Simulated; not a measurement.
# Hf2Cu: stress in a strained cell

Aim: deform Hf2Cu (equal xx and yy strain of +1 %) and compute stress, forces and field gradients with LAPW, PAW and all-electron datasets made for the crystal.

Computed with an electronic-structure code (DFT PBEsol, scalar-relativistic, unless a step's input says otherwise).

## (1) The system as given

Symmetry: I4/mmm, No. 139, tetragonal system. The conventional cell has a = 3.169 Å, b = 3.169 Å, c = 11.133 Å, α = 90.00°, β = 90.00°, γ = 90.00°. Hf (site symmetry 4mm) is surrounded by 4 Cu at 2.86 Å and 8 Hf at 3.01 to 3.17 Å. Cu (site symmetry 4/mmm) is surrounded by 8 Hf at 2.86 Å and 4 Cu at 3.17 Å.

As a file:

```cif
data_structure
_symmetry_space_group_name_H-M 'I4/mmm'
_symmetry_Int_Tables_number 139
_cell_length_a 3.1695
_cell_length_b 3.1695
_cell_length_c 11.1333
_cell_angle_alpha 90.000
_cell_angle_beta 90.000
_cell_angle_gamma 90.000
_cell_volume 111.84
loop_
_atom_site_label
_atom_site_type_symbol
_atom_site_symmetry_multiplicity
_atom_site_Wyckoff_symbol
_atom_site_fract_x
_atom_site_fract_y
_atom_site_fract_z
_atom_site_occupancy
Hf1 Hf 4 e 0.00000 0.00000 0.34000 1
Cu1 Cu 2 a 0.00000 0.00000 0.00000 1
```

The file gives the conventional cell by its symmetry; the runs use the cell typed in the input.

Atoms are numbered in the order of the input: Hf1, Hf2, Cu3.

## (2) The deformed structure

Space group I4/mmm before, I4/mmm after.

## (3) Full-potential LAPW

input.yaml reads:

```yaml
crystal:
  lattice:
    - [-1.6005975, 1.6005975, 5.56665]
    - [1.6005975, -1.6005975, 5.56665]
    - [1.6005975, 1.6005975, -5.56665]
  atoms:
    - { symbol: Hf, position: [0.34, 0.34, 0.0] }
    - { symbol: Hf, position: [0.66, 0.66, 0.0] }
    - { symbol: Cu, position: [0.0, 0.0, 0.0] }
kpoints:
  mp_grid: { grid: [16, 16, 16] }
  band_path:
    path:
      - [0.0, 0.0, 0.0]
      - [0.0, 0.0, 0.5]
      - [0.25, 0.25, 0.25]
      - [0.0, 0.5, 0.0]
      - [0.0, 0.0, 0.0]
      - [0.5, 0.5, -0.5]
      - [0.2706688563, 0.7293311437, -0.2706688563]
      - [-0.2706688563, 0.2706688563, 0.2706688563]
      - [0.0, 0.0, 0.0]
    npoints: 5
scf:
  occupations: { method: fermi_dirac, width: 0.03 }
hamiltonian:
  xc: pbesol
  pseudopotentials: { kind: all_electron, lapw: { basis_error: 0.001 } }
output:
  forces: true
  stress: true
  eigenvalues: true
```

The run is started by

```bash
dft run input.yaml --threads 1 --pin off --max-ram 4096MiB --backend cpu --events-out ev --progress --plain --runs-dir out
```

The program printed (excerpt; [...] marks lines left out):

```text
LAPW: plane waves up to 7.967 Å⁻¹, error target 1.0e-3 eV per atom; small_component_spin mean_spin; Cu in spheres of 1.390 Å, 19 of its electrons in bands, Dirac shells []; Hf in spheres of 1.491 Å, 36 of its electrons in bands, Dirac shells []
[...]
Pseudopotentials: kind: all_electron
Pseudopotential: Hf, LAPW, valence charge 36, Koelling and Harmon's equation, gaussian nucleus
Pseudopotential: Cu, LAPW, valence charge 19, Koelling and Harmon's equation, gaussian nucleus
Functional definition: PBEsol
[...]
Crystal: 3 atoms, lattice volume = 57.045 Å³
Basis set: ecut = 241.828486959421 eV, 487 PW (Γ), FFT grids on a1+a3, a2+a3, a3, exchange–correlation at level 2
Bands: 55, of which v1, the nominal top of the filled ones, is band 46 counted from 1 (45 counted from 0)
Symmetry: 16 space group operations
Space group: I4/mmm (ITA 139), of the structure as read, at distance tolerance 3.8e-5 Å
k-points: 349 of 4096
[...]
SCF iter   1: F=—  HF=-865256.114316 eV  |F-HF|=—  |Δ(HF+E_count)|=         —  Δρ=9.48e-2  dr2=1.83e1  ethr=2.01e-2  ⟨swp⟩=2.0  Hψ=117250  notcnv=0
[...]
the basis was enlarged: its passes take 777.7 KiB over the memory plan, 1 of 1 planned eigensolver slots
[...]
SCF iter  14: F=-865252.154330 eV  HF=-865252.154330 eV  |F-HF|=1.18e-8  |Δ(HF+E_count)|=   1.38e-7  Δρ=5.01e-6  dr2=1.85e-8  ethr=6.40e-10  ⟨swp⟩=2.0  Hψ=57155  notcnv=0
[...]
NSCF: frozen V_eff on 41 k-points
SCF converged after 14 iterations
Free energy (F): -865252.154330 eV
[...]
E sigma→0 (E₀):  -865252.152148 eV
Entropy (-TS):   -0.004363 eV (-1.454 meV/atom)
Fermi energy:    19.105134 eV
[...]
--- Forces (eV/Å), atoms counted from 1 ---
  atom   1  Hf    -0.00000000     0.00000000     0.63425711
  atom   2  Hf     0.00000000    -0.00000000    -0.63425711
  atom   3  Cu     0.00000000     0.00000000     0.00000000
[...]
--- Stress (GPa, compression-positive) ---
       -5.781040       0.000000      -0.000000
        0.000000      -5.781040       0.000000
       -0.000000       0.000000      -4.447537
  P = ⅓ Tr σ = -5.3365 GPa (-53.365 kbar)
--- Band table (eV; the first three rows and the last of 349) ---
[...]
```

Run time: 4.2 min. Hardware: 1 thread of AMD EPYC 7R43 (Zen 3), shared host; peak memory 2 GiB.

In short: pressure -5.34 GPa; no gap; largest force 0.634 eV/Å.

## (4) Frozen-core PAW

input.yaml reads:

```yaml
crystal:
  lattice:
    - [-1.6005975, 1.6005975, 5.56665]
    - [1.6005975, -1.6005975, 5.56665]
    - [1.6005975, 1.6005975, -5.56665]
  atoms:
    - { symbol: Hf, position: [0.34, 0.34, 0.0] }
    - { symbol: Hf, position: [0.66, 0.66, 0.0] }
    - { symbol: Cu, position: [0.0, 0.0, 0.0] }
kpoints:
  mp_grid: { grid: [16, 16, 16] }
scf:
  occupations: { method: fermi_dirac, width: 0.03 }
hamiltonian:
  xc: pbesol
  pseudopotentials: { kind: paw }
output:
  forces: true
  stress: true
  eigenvalues: true
  efg: { contact_densities: true }
```

The run is started by

```bash
dft run input.yaml --threads 1 --pin off --max-ram 4096MiB --backend cpu --events-out ev --progress --plain --runs-dir out
```

The program printed (excerpt; [...] marks lines left out):

```text
[...]
Hf: output.efg is read without spin–orbit coupling, which moves field gradients at and beside such atoms by some per cent and up to a factor of two; PAW files take it under magnetization.noncollinear and magnetization.spin_orbit
[...]
Pseudopotentials: kind: paw
Pseudopotential: Hf, paw, valence charge 26, recommended cutoff 420 eV (normal)
Pseudopotential: Cu, paw, valence charge 19, recommended cutoff 420 eV (normal)
[... 1 set-up line as earlier in the session ...]
[...]
Crystal: 3 atoms, lattice volume = 57.045 Å³
Basis set: ecut = 420 eV, 1103 PW (Γ), FFT grids on a1+a3, a2+a3, a3, exchange–correlation on 48×48×90 points (8 copies of the dense FFT grid, shifted against one another)
Bands: 43, of which v1, the nominal top of the filled ones, is band 36 counted from 1 (35 counted from 0)
[... 1 set-up line as earlier in the session ...]
[...]
  atom   1  Hf    -0.00000000     0.00000000     0.63355412
  atom   2  Hf     0.00000000    -0.00000000    -0.63355412
  atom   3  Cu     0.00000000     0.00000000     0.00000000
[...]
--- Stress (GPa, compression-positive) ---
       -5.803319       0.000000      -0.000000
        0.000000      -5.803319       0.000000
       -0.000000       0.000000      -4.468268
  P = ⅓ Tr σ = -5.3583 GPa (-53.583 kbar)
--- PAW observables at the nuclei: V_zz in 10²¹ V/m², potentials from the cell's mean, atoms counted from 1 ---
  atom   1  Hf V_zz =    +1.837716   η = 0.0000   by run symmetry: allowed
            electrostatic potential = -14182.551777 V   contact ρ = 7519144.115082 e/Å³
  atom   2  Hf V_zz =    +1.837716   η = 0.0000   by run symmetry: allowed
            electrostatic potential = -14182.551777 V   contact ρ = 7519144.115082 e/Å³
  atom   3  Cu V_zz =    -4.089445   η = 0.0000   by run symmetry: allowed
            electrostatic potential = -3763.619572 V   contact ρ = 147267.775191 e/Å³
--- Band table (eV; the first three rows and the last of 349) ---
[...]
```

Run time: 32 s. Hardware: 1 thread of AMD EPYC 7R43 (Zen 3), shared host; peak memory 0.92 GiB.

Read from it: pressure -5.36 GPa; no gap; largest force 0.634 eV/Å; Vzz Hf1 1.84 (η = 0.00), Cu3 -4.09 (η = 0.00) (10²¹ V/m²).

## (5) Datasets made for this crystal

Edit input.yaml of step 4 so:

```diff
@@ -15,3 +15,3 @@
   xc: pbesol
-  pseudopotentials: { kind: paw }
+  pseudopotentials: { kind: all_electron, datasets: crystal }
 output:
```

The run is started by

```bash
dft run input.yaml --threads 1 --pin off --max-ram 4096MiB --backend cpu --events-out ev --progress --plain --runs-dir out
```

The program printed (excerpt; [...] marks lines left out):

```text
[...]
band count auto-derived: 41 (N_el = 63.0; filled up to band 32; 38 by the electrons, moments and atoms)
Hf: output.efg is read without spin–orbit coupling, which moves field gradients at and beside such atoms by some per cent and up to a factor of two; PAW files take it under magnetization.noncollinear and magnetization.spin_orbit
[...]
[... 1 set-up line as earlier in the session ...]
Pseudopotential: Hf, paw, valence charge 26, recommended cutoff 400 eV (normal), Koelling and Harmon's equation, gaussian nucleus
Pseudopotential: Cu, paw, valence charge 11, recommended cutoff 400 eV (normal), Koelling and Harmon's equation, gaussian nucleus
[... 1 set-up line as earlier in the session ...]
[...]
Crystal: 3 atoms, lattice volume = 57.045 Å³
Basis set: ecut = 400 eV, 1055 PW (Γ), FFT grids on a1+a3, a2+a3, a3, exchange–correlation on 48×48×80 points (8 copies of the dense FFT grid, shifted against one another)
[...]
  atom   1  Hf    -0.00000000    -0.00000000     0.63420535
  atom   2  Hf     0.00000000    -0.00000000    -0.63420535
  atom   3  Cu     0.00000000     0.00000000     0.00000000
[...]
--- Stress (GPa, compression-positive) ---
       -5.782884       0.000000      -0.000000
        0.000000      -5.782884       0.000000
       -0.000000       0.000000      -4.449235
  P = ⅓ Tr σ = -5.3383 GPa (-53.383 kbar)
--- PAW observables at the nuclei: V_zz in 10²¹ V/m², potentials from the cell's mean, atoms counted from 1 ---
  atom   1  Hf V_zz =    +1.872280   η = 0.0000   by run symmetry: allowed
            electrostatic potential = -14179.853292 V   contact ρ = 7515631.522527 e/Å³
  atom   2  Hf V_zz =    +1.872280   η = 0.0000   by run symmetry: allowed
            electrostatic potential = -14179.853292 V   contact ρ = 7515631.522527 e/Å³
  atom   3  Cu V_zz =    -4.182751   η = 0.0000   by run symmetry: allowed
            electrostatic potential = -3762.145845 V   contact ρ = 147338.165778 e/Å³
--- Band table (eV; the first three rows and the last of 349) ---
[...]
```

It took 2.9 min on 1 thread of AMD EPYC 7R43 (Zen 3), shared host; peak memory 2.4 GiB.

In short: pressure -5.34 GPa; no gap; largest force 0.634 eV/Å; Vzz Hf1 1.87 (η = 0.00), Cu3 -4.18 (η = 0.00) (10²¹ V/m²).

## (6) Side by side

Stress (GPa, compression positive):

| method | xx | yy | zz | yz | xz | xy |
| --- | --- | --- | --- | --- | --- | --- |
| LAPW | -5.78 | -5.78 | -4.45 | 0.00 | 0.00 | 0.00 |
| PAW | -5.80 | -5.80 | -4.47 | 0.00 | 0.00 | 0.00 |
| crystal datasets | -5.78 | -5.78 | -4.45 | 0.00 | 0.00 | 0.00 |

Forces (eV/Å):

| atom | LAPW x | LAPW y | LAPW z | PAW x | PAW y | PAW z | crystal datasets x | crystal datasets y | crystal datasets z |
| --- | --- | --- | --- | --- | --- | --- | --- | --- | --- |
| Hf1 | 0.000 | 0.000 | 0.634 | 0.000 | 0.000 | 0.634 | 0.000 | 0.000 | 0.634 |
| Hf2 | 0.000 | 0.000 | -0.634 | 0.000 | 0.000 | -0.634 | 0.000 | 0.000 | -0.634 |
| Cu3 | 0.000 | 0.000 | 0.000 | 0.000 | 0.000 | 0.000 | 0.000 | 0.000 | 0.000 |

```
          method  pressure (GPa)  largest force (eV/Å)  Vzz Hf1 (10²¹ V/m²)  Vzz Cu3 (10²¹ V/m²)  SCF cycles, by the record's count
            LAPW           -5.34                 0.634                    –                    –                                 14
             PAW           -5.36                 0.634                 1.84                -4.09                                  8
crystal datasets           -5.34                 0.634                 1.87                -4.18                                 13
```

## (7) Results

```
                                 quantity                                              value
                                 pressure  LAPW -5.34, PAW -5.36, crystal datasets -5.34 GPa
largest shear or deviatoric stress (LAPW)                                           0.89 GPa
```

The largest part of the stress beyond the pressure is 0.89 GPa in size, in the zz component; the atoms are carried along and not relaxed. No run of the undeformed cell stands beside it, so pressure and stress hold what the given cell had before the change, as far as its symmetry allows. PAW: stress within 0.03 GPa of LAPW, forces within 1 meV/Å. Crystal datasets: stress within 0.01 GPa of LAPW, forces within 1 meV/Å. Spin-orbit coupling is left out, though the cell holds Hf; in elements this heavy it can shift bands and gaps by tenths of an eV.
